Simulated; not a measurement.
# CH4BNOS: one molecule under many settings, part 2 of 2

Gaussian basis; the settings change from run to run. The steps go on from the part before.

## (6) SVWN5/6-31G*

Options: a grid of angular degree 11, high accuracy, the search for lower states set to off.

in.yaml

```yaml
crystal:
  periodic: [false, false, false]
  atoms:
    - {symbol: B, position_ang: [0.097186, -0.340266, -1.682558]}
    - {symbol: N, position_ang: [-0.349072, -0.355963, -0.344077]}
    - {symbol: C, position_ang: [0.234678, 0.337483, 0.712831]}
    - {symbol: O, position_ang: [1.191256, 1.045787, 0.622210]}
    - {symbol: S, position_ang: [-0.635637, 0.034145, 2.247714]}
    - {symbol: H, position_ang: [-0.522606, -0.995486, -2.463665]}
    - {symbol: H, position_ang: [1.048638, 0.307382, -1.973708]}
    - {symbol: H, position_ang: [-1.156871, -0.906431, -0.091236]}
    - {symbol: H, position_ang: [0.180928, 0.827148, 2.955489]}
basis:
  gaussian: {orbitals: "6-31G*", final_grid: {core_spheres: 5, valence_spheres: 4, degree: 11}}
hamiltonian: {xc: {name: SVWN5}}
accuracy: high
scf: {lower_state_search: off}
```

Launch:

```sh
$ dft run in.yaml --threads 2 --pin off --events-out ev --progress --plain --max-ram 4352MiB
```

The program printed:

```text
Functional definition: SVWN5
  name "SVWN5"
  cite "Dirac, Proc. Camb. Phil. Soc. 26, 376 (1930) doi:10.1017/S0305004100016108"
  cite "Slater, Phys. Rev. 81, 385 (1951) doi:10.1103/PhysRev.81.385"
  cite "Vosko, Wilk & Nusair, Can. J. Phys. 58, 1200 (1980) doi:10.1139/p80-159"
  exchange = slater_x
  correlation = vwn5_c
these checks for a lower state are left out or cut short: stability, starts, cluster_reference, orbital_swaps, neighbouring_geometries, increment
1947 factors; integrals over basis functions are off by at most 3.6e-9 eV
mean field evaluation 1: about -16061.9869 eV, gradient 6.2e1 eV
mean field evaluation 2: about -15999.7318 eV, gradient 1.6e2 eV
mean field evaluation 4: about -16069.2627 eV, gradient 1.6e1 eV
mean field evaluation 8: about -16069.7817 eV, gradient 1.9e-1 eV
mean field evaluation 16: about -16069.7684 eV, gradient 3.1e-4 eV
mean field -16069.76837313 eV, -590.5530952324 hartree, gradient 4.0e-8 eV, S^2 0.000000; 0 other end points of the search recorded, 0 dependent functions left out
reference -16069.76837566 eV, -590.5530953252 hartree; 23, 23 occupied and 64, 64 virtual orbitals, 1947 factors
Total energy: -16069.76837566 eV, -590.5530953252 hartree
Checks for a lower state left out: stability, starts, cluster_reference, orbital_swaps, neighbouring_geometries, increment
```

It took 0.85 s on 2 threads of Intel Xeon Platinum 8559C, shared host.

## (7) wB97M-V/6-31G*

Set apart from the defaults: a point charge of 2.00 e beside it.

Edit in.yaml of step 6 so:

```diff
@@ -13,5 +13,3 @@
 basis:
-  gaussian: {orbitals: "6-31G*", final_grid: {core_spheres: 5, valence_spheres: 4, degree: 11}}
-hamiltonian: {xc: {name: SVWN5}}
-accuracy: high
-scf: {lower_state_search: off}
+  gaussian: {orbitals: "6-31G*", point_charges: [{charge: 2.00, position_ang: [4.014, -0.538, -0.487]}]}
+hamiltonian: {xc: {name: wB97M-V}}
```

The command is unchanged.

The program printed:

```text
Functional definition: wB97M-V
  name "wB97M-V"
  cite "Mardirossian & Head-Gordon, J. Chem. Phys. 144, 214110 (2016) doi:10.1063/1.4952647"
  cite "Becke, J. Chem. Phys. 107, 8554 (1997) doi:10.1063/1.475007"
  cite "Vydrov & Van Voorhis, J. Chem. Phys. 133, 244103 (2010) doi:10.1063/1.3521275"
  # Of w^i u^j: cxij and so on, Table III.
  parameter omega = 0.3/bohr
  parameter cx = 0.15
  parameter cx01 = 1.007
  parameter cx10 = 0.259
  parameter css00 = 0.443
  parameter css04 = -1.437
  parameter css10 = -4.535
  parameter css20 = -3.390
  parameter css43 = 4.278
  parameter cos00 = 1.000
  parameter cos10 = 1.358
  parameter cos20 = 2.924
  parameter cos21 = -8.812
  parameter cos60 = -1.390
  parameter cos61 = 9.142
  parameter b = 6.0
  parameter c = 0.01
  gx(w, u) = 1 - cx + cx01*u + cx10*w
  gss(w, u) = css00 + css04*u^4 + css10*w + css20*w^2 + css43*w^4*u^3
  gos(w, u) = cos00 + cos10*w + (cos20 + cos21*u)*w^2 + (cos60 + cos61*u)*w^6
  exchange = spin_sum(e_x_unif_sr(omega)*gx(b97_w, b97_u_x)) + cx*exact_x_sr(omega) + exact_x_lr(omega)
  correlation = spin_sum(e_c_pw_mod_same_spin*gss(b97_w, b97_u_same))
      + integral(e_c_pw_mod_opposite_spin*gos(b97_w_opposite, b97_u_opposite)) + vv10(b, c)
845 factors; integrals over basis functions are off by at most 7.8e-4 eV
224 factors; integrals over basis functions are off by at most 5.2e-6 eV
mean field evaluation 1: about -16144.0660 eV, gradient 5.3e1 eV
mean field evaluation 2: about -16142.2631 eV, gradient 6.6e1 eV
mean field evaluation 4: about -16149.4762 eV, gradient 3.3e0 eV
mean field evaluation 8: about -16149.6740 eV, gradient 1.9e-1 eV
mean field evaluation 16: about -16149.6742 eV, gradient 2.1e-4 eV
mean field -16149.67424938 eV, -593.4895820222 hartree, gradient 8.6e-6 eV, S^2 0.000000; 0 other end points of the search recorded, 0 dependent functions left out
reference -16149.67428212 eV, -593.4895832254 hartree; 23, 23 occupied and 64, 64 virtual orbitals, 845 factors
Total energy: -16149.67428212 eV, -593.4895832254 hartree
```

Run time: 3 s. Hardware: 2 threads of Intel Xeon Platinum 8559C, shared host.

## (8) LC-wPBE/cc-pVTZ

Edit in.yaml of step 7 so:

```diff
@@ -13,3 +13,4 @@
 basis:
-  gaussian: {orbitals: "6-31G*", point_charges: [{charge: 2.00, position_ang: [4.014, -0.538, -0.487]}]}
-hamiltonian: {xc: {name: wB97M-V}}
+  gaussian: {orbitals: cc-pVTZ}
+hamiltonian: {xc: {name: LC-wPBE}}
+output: {forces: true}
```

The command is unchanged.

The program printed:

```text
Functional definition: LC-wPBE
  name "LC-wPBE"
  cite "Vydrov & Scuseria, J. Chem. Phys. 125, 234109 (2006) doi:10.1063/1.2409292"
  cite "Heyd & Scuseria, J. Chem. Phys. 120, 7274 (2004) doi:10.1063/1.1668634"
  cite "Ernzerhof & Perdew, J. Chem. Phys. 109, 3313 (1998) doi:10.1063/1.476928"
  cite "Perdew, Burke & Ernzerhof, Phys. Rev. Lett. 77, 3865 (1996) doi:10.1103/PhysRevLett.77.3865"
  parent pbe
  parameter omega = 0.4/bohr
  exchange = pbe_x_sr(omega) + exact_x_lr(omega)
  correlation = pbe_c
1226 factors; their error is unknown
357 factors; integrals over basis functions are off by at most 2.8e-5 eV
mean field evaluation 1: about -16142.0605 eV, gradient 5.6e1 eV
mean field evaluation 2: about -16140.2926 eV, gradient 6.8e1 eV
mean field evaluation 4: about -16147.4777 eV, gradient 3.9e0 eV
mean field evaluation 8: about -16147.5061 eV, gradient 6.6e-2 eV
mean field evaluation 16: about -16147.4701 eV, gradient 1.9e-4 eV
mean field -16147.47005691 eV, -593.4085794430 hartree, gradient 3.1e-5 eV, S^2 0.000000; 0 other end points of the search recorded, 0 dependent functions left out
the calculation of the forces begins
reference -16147.47005691 eV, -593.4085794432 hartree; 23, 23 occupied and 187, 187 virtual orbitals, 1226 factors
Total energy: -16147.47005691 eV, -593.4085794432 hartree
Atom 0 at     0.097186    -0.340266    -1.682558 Å, force     0.015412     0.008119    -0.018489 eV/Å
Atom 1 at    -0.349072    -0.355963    -0.344077 Å, force    -0.058615    -0.040619     0.023221 eV/Å
Atom 2 at     0.234678     0.337483     0.712831 Å, force     0.029038     0.034268     0.041654 eV/Å
Atom 3 at     1.191256     1.045787     0.622210 Å, force    -0.144166    -0.101149     0.046155 eV/Å
Atom 4 at    -0.635637     0.034145     2.247714 Å, force     0.177104     0.125437    -0.046573 eV/Å
Atom 5 at    -0.522606    -0.995486    -2.463665 Å, force     0.032308     0.029664     0.021863 eV/Å
Atom 6 at     1.048638     0.307382    -1.973708 Å, force    -0.036056    -0.025683     0.003608 eV/Å
Atom 7 at    -1.156871    -0.906431    -0.091236 Å, force     0.055683     0.034696    -0.027609 eV/Å
Atom 8 at     0.180928     0.827148     2.955489 Å, force    -0.070707    -0.064733    -0.043831 eV/Å
Dipole moment:    -0.381173    -0.253517     0.150278 e Å
```

Run time: 2.5 s. Hardware: 2 threads of Intel Xeon Platinum 8559C, shared host.

Largest force 0.222 eV/Å, dipole 2.31 D.

## (9) SVWN5/x2c-TZVPPall

Options: high accuracy.

Edit in.yaml of step 8 so:

```diff
@@ -13,4 +13,5 @@
 basis:
-  gaussian: {orbitals: cc-pVTZ}
-hamiltonian: {xc: {name: LC-wPBE}}
+  gaussian: {orbitals: x2c-TZVPPall}
+hamiltonian: {xc: {name: SVWN5}}
+accuracy: high
 output: {forces: true}
```

Same command.

The program printed:

```text
Functional definition: SVWN5
  name "SVWN5"
  cite "Dirac, Proc. Camb. Phil. Soc. 26, 376 (1930) doi:10.1017/S0305004100016108"
  cite "Slater, Phys. Rev. 81, 385 (1951) doi:10.1103/PhysRev.81.385"
  cite "Vosko, Wilk & Nusair, Can. J. Phys. 58, 1200 (1980) doi:10.1139/p80-159"
  exchange = slater_x
  correlation = vwn5_c
3896 factors; integrals over basis functions are off by at most 4.5e-8 eV
mean field evaluation 1: about -16092.6472 eV, gradient 7.9e1 eV
mean field evaluation 2: about -15978.6169 eV, gradient 2.0e2 eV
mean field evaluation 4: about -16103.9977 eV, gradient 2.7e1 eV
mean field evaluation 8: about -16105.2399 eV, gradient 4.1e-1 eV
mean field evaluation 16: about -16105.2317 eV, gradient 1.9e-4 eV
mean field -16105.23171343 eV, -591.8563489505 hartree, gradient 2.2e-8 eV, S^2 0.000000; 0 other end points of the search recorded, 0 dependent functions left out
the calculation of the forces begins
reference -16105.23171721 eV, -591.8563490893 hartree; 23, 23 occupied and 199, 199 virtual orbitals, 3896 factors
Total energy: -16105.23171721 eV, -591.8563490893 hartree
Relativity: scalar
Atom 0 at     0.097186    -0.340266    -1.682558 Å, force    -0.150132    -0.014550     0.407498 eV/Å
Atom 1 at    -0.349072    -0.355963    -0.344077 Å, force     0.501436     0.296626    -0.331927 eV/Å
Atom 2 at     0.234678     0.337483     0.712831 Å, force    -0.213752    -0.142617     0.074567 eV/Å
Atom 3 at     1.191256     1.045787     0.622210 Å, force     0.276009     0.188903    -0.082154 eV/Å
Atom 4 at    -0.635637     0.034145     2.247714 Å, force    -0.279346    -0.274840    -0.262518 eV/Å
Atom 5 at    -0.522606    -0.995486    -2.463665 Å, force    -0.103799    -0.098884    -0.085820 eV/Å
Atom 6 at     1.048638     0.307382    -1.973708 Å, force     0.169712     0.130937     0.009046 eV/Å
Atom 7 at    -1.156871    -0.906431    -0.091236 Å, force    -0.436122    -0.292100     0.161318 eV/Å
Atom 8 at     0.180928     0.827148     2.955489 Å, force     0.235994     0.206525     0.109992 eV/Å
Dipole moment:    -0.389640    -0.249293     0.195281 e Å
```

Run time: 12 s. Hardware: 2 threads of Intel Xeon Platinum 8559C, shared host; peak memory 1.2 GiB.

Largest force 0.671 eV/Å, dipole 2.41 D.

## (10) r2SCAN50/cc-pVTZ

Set apart from the defaults: charge -1, multiplicity 2, D4 dispersion, the search for lower states set to full.

Edit in.yaml of step 9 so:

```diff
@@ -13,5 +13,6 @@
 basis:
-  gaussian: {orbitals: x2c-TZVPPall}
-hamiltonian: {xc: {name: SVWN5}}
-accuracy: high
-output: {forces: true}
+  gaussian: {orbitals: cc-pVTZ}
+total_charge: -1
+magnetization: {spin_polarized: true, initial_magnetization: 1}
+hamiltonian: {xc: {name: r2SCAN50}, dispersion: d4}
+scf: {lower_state_search: full}
```

The command is unchanged.

The program printed:

```text
Functional definition: r2SCAN50
  name "r2SCAN50"
  cite "Bursch, Neugebauer, Ehlert & Grimme, J. Chem. Phys. 156, 134105 (2022) doi:10.1063/5.0086040"
  cite "Furness, Kaplan, Ning, Perdew & Sun, J. Phys. Chem. Lett. 11, 8208 (2020) doi:10.1021/acs.jpclett.0c02405"
  cite "Furness, Kaplan, Ning, Perdew & Sun, J. Phys. Chem. Lett. 11, 9248 (2020) doi:10.1021/acs.jpclett.0c03077"
  parent r2scan
  parameter a = 0.5
  parameter k0 = 0.174
  parameter k1 = 0.065
  parameter a1 = 4.9479
  exchange = (1 - a)*r2scan_x(k0 = k0, k1 = k1, a1 = a1) + a*exact_x
  correlation = r2scan_c
1413 factors; their error is unknown
mean field evaluation 1: about -16144.3616 eV, gradient 2.9e1 eV
mean field evaluation 2: about -16143.3665 eV, gradient 3.6e1 eV
mean field evaluation 4: about -16148.4771 eV, gradient 1.7e0 eV
mean field evaluation 8: about -16148.5025 eV, gradient 2.6e-1 eV
mean field evaluation 16: about -16148.5568 eV, gradient 2.4e-3 eV
mean field evaluation 32: about -16071.5523 eV, gradient 9.4e1 eV
mean field evaluation 64: about -16148.4370 eV, gradient 3.0e0 eV
mean field -16148.55679403 eV, -593.4485162957 hartree, gradient 6.8e-5 eV, S^2 0.774753; 3 other end points of the search recorded, 0 dependent functions left out
reference -16148.55680181 eV, -593.4485165814 hartree; 24, 23 occupied and 186, 187 virtual orbitals, 1413 factors
Total energy: -16148.62486183 eV, -593.4510177411 hartree
```

It took 17 s on 2 threads of Intel Xeon Platinum 8559C, shared host; peak memory 0.86 GiB.

⟨S²⟩ 0.775.

## (11) All runs side by side

```tsv
level	charge	multiplicity	geometry	functions	energy (eV)	time
RPA/cc-pVDZ	0	1	relaxed	94	-16124.749	0.8 s
B3LYP/cc-pVTZ-DK	0	1	shaken	210	-16186.980	3.1 s
wB97M-V/def2-TZVPP	0	1	shaken	222	-16149.862	5.5 s
B3LYP/def2-TZVPD	0	1	scaled	233	-16152.636	4.2 s
SVWN5/6-31G*	0	1	relaxed	87	-16069.768	0.85 s
wB97M-V/6-31G*	0	1	relaxed, point charge	87	-16149.674	3 s
LC-wPBE/cc-pVTZ	0	1	relaxed	210	-16147.470	2.5 s
SVWN5/x2c-TZVPPall	0	1	relaxed	222	-16105.232	12 s
r2SCAN50/cc-pVTZ	-1	2	relaxed	210	-16148.625	17 s
```

## (12) Outcome

The summary covers parts 1 to 2.

| quantity | value |
| --- | --- |
| runs | 9 |
| quickest | RPA/cc-pVDZ, 0.8 s |
| slowest | r2SCAN50/cc-pVTZ, 17 s |
| spread of total energies, same state and geometry | 77.7 eV |
| dipole, same state and geometry | 2.31 to 2.41 D |

In words: r2SCAN50/cc-pVTZ took 21 times as long as RPA/cc-pVDZ. The jobs differ in tasks and options as well as level. Total energies at one charge and spin differ by 78 eV between levels, so only differences within one level mean anything. Some of these runs are scalar-relativistic and others not, which shifts the totals of all-electron atoms past neon by eV; core potentials, where a basis has them, take the core out of the total altogether. At the PBE0-D4/def2-TZVP geometry and in the same state, runs without warnings or point charges leave forces up to 0.67 eV/Å (SVWN5/x2c-TZVPPall), against 13.7 eV/Å where the atoms were moved.
